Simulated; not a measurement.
**C2H3ClOSi: reading failed and doubtful runs**

3 inputs were typed for C2H3ClOSi. Each is run as it stands; the log then has to tell whether the result can be used.

Computed with an electronic-structure code, Gaussian basis. Level: the settings change from run to run.

### Step 1. The geometry

The structure was relaxed beforehand with PBE0-D4 in a triple-zeta def2 set.

SMILES `ClC1=CO[SiH2]1`, 8 atoms, charge 0, spin multiplicity 1.

Atoms are counted from 1 here; the program's logs count them from 0.

Bond lengths: Cl1–C2 1.697 Å, C2–C3 1.343 Å, C2–Si5 1.842 Å, C3–O4 1.384 Å, C3–H6 1.086 Å, O4–Si5 1.709 Å, Si5–H7 1.481 Å, Si5–H8 1.481 Å. Angles: Cl1–C2–C3 129.7°, Cl1–C2–Si5 145.9°, C3–C2–Si5 84.5°, C2–C3–O4 109.5°, C2–C3–H6 132.9°, O4–C3–H6 117.7°, C3–O4–Si5 88.5°, C2–Si5–O4 77.5°, C2–Si5–H7 119.6°, C2–Si5–H8 119.6°, O4–Si5–H7 112.4°, O4–Si5–H8 112.4°, H7–Si5–H8 110.7°.

### Step 2. Try 1

The input, in.yaml:

```yaml
crystal:
  periodic: [false, false, false]
  atoms:
    - {symbol: Cl, position_ang: [-1.265287, 2.283040, 4.175043]}
    - {symbol: C, position_ang: [-0.307611, 0.765069, 1.517852]}
    - {symbol: C, position_ang: [1.894645, -0.391809, 1.018336]}
    - {symbol: O, position_ang: [1.833242, -1.372809, -1.404825]}
    - {symbol: Si, position_ang: [-1.164282, -0.208841, -1.711865]}
    - {symbol: H, position_ang: [3.604423, -0.671603, 2.117156]}
    - {symbol: H, position_ang: [-3.061706, -2.230456, -2.087622]}
    - {symbol: H, position_ang: [-1.359378, 1.719503, -3.729712]}
basis:
  gaussian: {orbitals: def2-mTZVPP}
hamiltonian: {xc: {name: B97}, pseudopotentials: {relativity: none}}
```

Run with:

```
dft run in.yaml --threads 2 --pin off --events-out ev --progress --plain --max-ram 4352MiB
```

The log of the run:

```text
Functional definition: B97
  name "B97"
  cite "Becke, J. Chem. Phys. 107, 8554 (1997) doi:10.1063/1.475007"
  parameter cx = 0.1943
  parameter cx0 = 0.8094
  parameter cx1 = 0.5073
  parameter cx2 = 0.7481
  parameter css0 = 0.1737
  parameter css1 = 2.3487
  parameter css2 = -2.4868
  parameter cos0 = 0.9454
  parameter cos1 = 0.7471
  parameter cos2 = -4.5961
  exchange = spin_sum(e_x_unif_s*poly(b97_u_x, cx0, cx1, cx2)) + cx*exact_x
  correlation = spin_sum(e_c_pw_same_spin*poly(b97_u_same, css0, css1, css2))
      + integral(e_c_pw_opposite_spin*poly(b97_u_opposite, cos0, cos1, cos2))
1204 factors; their error is unknown
mean field evaluation 1: about -24504.9050 eV, gradient 9.5e1 eV
mean field evaluation 2: about -23865.8772 eV, gradient 2.2e2 eV
mean field evaluation 4: about -24490.9472 eV, gradient 1.1e2 eV
mean field evaluation 8: about -24530.3303 eV, gradient 3.8e1 eV
mean field evaluation 16: about -24536.1954 eV, gradient 1.8e-5 eV
mean field evaluation 32: about -24512.8254 eV, gradient 6.4e1 eV
mean field evaluation 64: about -24535.8321 eV, gradient 2.8e0 eV
mean field evaluation 96: about -24535.7482 eV, gradient 2.0e0 eV
mean field -24536.19535816 eV, -901.6885481819 hartree, gradient 3.9e-6 eV, S^2 0.000000; 10 other end points of the search recorded, 0 dependent functions left out
reference -24536.19538954 eV, -901.6885493350 hartree; 27, 27 occupied and 104, 104 virtual orbitals, 1204 factors
Total energy: -24536.19538954 eV, -901.6885493350 hartree
```

Wall time 19 s (2 threads of Arm Neoverse V1, shared host).

Diagnosis: The run converged, but a converged run isn't a right one. The coordinates are in bohr but typed as ångström. The shortest distance is 2.05 Å (C3–H6), against 1.09 Å in the relaxed molecule. Its energy is no property of the relaxed molecule. Cure: take the coordinates from the file in ångström.

### Step 3. Try 2

The input, in.yaml:

```yaml
crystal:
  periodic: [false, false, false]
  atoms:
    - {symbol: Cl, position_ang: [-0.658815, 1.260802, 2.182825]}
    - {symbol: C, position_ang: [-0.174693, 0.390703, 0.825957]}
    - {symbol: C, position_ang: [1.054061, -0.236218, 0.537681]}
    - {symbol: O, position_ang: [0.949083, -0.703500, -0.764145]}
    - {symbol: Si, position_ang: [-0.631991, -0.097904, -0.919148]}
    - {symbol: H, position_ang: [1.923054, -0.385548, 1.074457]}
    - {symbol: H, position_ang: [-1.676629, -1.169564, -1.074178]}
    - {symbol: H, position_ang: [-0.666918, 0.913916, -1.912940]}
basis:
  gaussian: {orbitals: cc-pVTZ-PP, final_grid: {core_spheres: 8, valence_spheres: 7, degree: 23}}
total_charge: 1
magnetization: {spin_polarized: true, initial_magnetization: 1}
hamiltonian: {xc: {name: CAM-B3LYP}, dispersion: d3bjatm}
output: {forces: true}
```

Same command.

The log of the run:

```text
Functional definition: CAM-B3LYP
  name "CAM-B3LYP"
  cite "Yanai, Tew & Handy, Chem. Phys. Lett. 393, 51 (2004) doi:10.1016/j.cplett.2004.06.011"
  cite "Iikura, Tsuneda, Yanai & Hirao, J. Chem. Phys. 115, 3540 (2001) doi:10.1063/1.1383587"
  cite "Becke, Phys. Rev. A 38, 3098 (1988) doi:10.1103/PhysRevA.38.3098"
  cite "Lee, Yang & Parr, Phys. Rev. B 37, 785 (1988) doi:10.1103/PhysRevB.37.785"
  cite "Vosko, Wilk & Nusair, Can. J. Phys. 58, 1200 (1980) doi:10.1139/p80-159"
  parameter alpha = 0.19
  parameter beta = 0.46
  parameter omega = 0.33/bohr
  parameter ac = 0.81
  # Exact exchange under (alpha + beta erf(omega r))/r, Becke's under what is left of 1/r.
  exchange = (1 - alpha - beta)*b88_x + beta*b88_x_sr(omega) + alpha*exact_x + beta*exact_x_lr(omega)
  correlation = (1 - ac)*vwn5_c + ac*lyp_c
Error: <dir> the basis set cc-pVTZ-PP has no functions for Cl
```

It took 0.1 s on 2 threads of Arm Neoverse V1, shared host.

Diagnosis: The program refused the input. The basis set is misnamed or doesn't suit the job. It also asks for charge 1 and multiplicity 2, another species or state than the molecule above. Its coordinates are also moved off the relaxed structure. Cure: name an orbital basis set that the library holds for every element here, and set charge and spin to those of the species named.

### Step 4. Try 3

The input, in.yaml:

```yaml
crystal:
  periodic: [false, false, false]
  atoms:
    - {symbol: Cl, position_ang: [-0.669561, 1.208132, 2.209337]}
    - {symbol: C, position_ang: [-0.162781, 0.404857, 0.803213]}
    - {symbol: C, position_ang: [1.002602, -0.207336, 0.538880]}
    - {symbol: O, position_ang: [0.970110, -0.726459, -0.743401]}
    - {symbol: Si, position_ang: [-0.616112, -0.110514, -0.905880]}
    - {symbol: H, position_ang: [1.907378, -0.355397, 1.120350]}
    - {symbol: H, position_ang: [-1.620184, -1.180306, -1.104722]}
    - {symbol: H, position_ang: [-0.719352, 0.909922, -1.973678]}
basis:
  gaussian: {orbitals: def2-TZVPPP}
hamiltonian: {xc: {name: PBE-QIDH}, pseudopotentials: {relativity: none}}
output: {forces: true}
```

The command is unchanged.

The log of the run:

```text
Error: <dir> can't be read: No such file or directory (os error 2)
```

Wall time 0.05 s (2 threads of Arm Neoverse V1, shared host).

**Diagnosis.** Nothing was computed: the input was turned down at the start. It says: «<dir> can't be read: No such file or directory (os error 2)» The program finds no basis under the name given. Fix: name a listed orbital basis.

### Step 5. Summary

```
try                 level      ended                                              cause    time
  1       B97/def2-mTZVPP  converged  the coordinates are in bohr but typed as ångström    19 s
  2  CAM-B3LYP/cc-pVTZ-PP    refused  the basis set is misnamed or doesn't suit the job   0.1 s
  3  PBE-QIDH/def2-TZVPPP    refused    the program finds no basis under the name given  0.05 s
```

In words: 1 converged, 2 refused. A refusal costs next to no computing time. The dangerous case is the input that converges on a wrong geometry, charge, spin, basis or grid: often only a look at the input shows it.
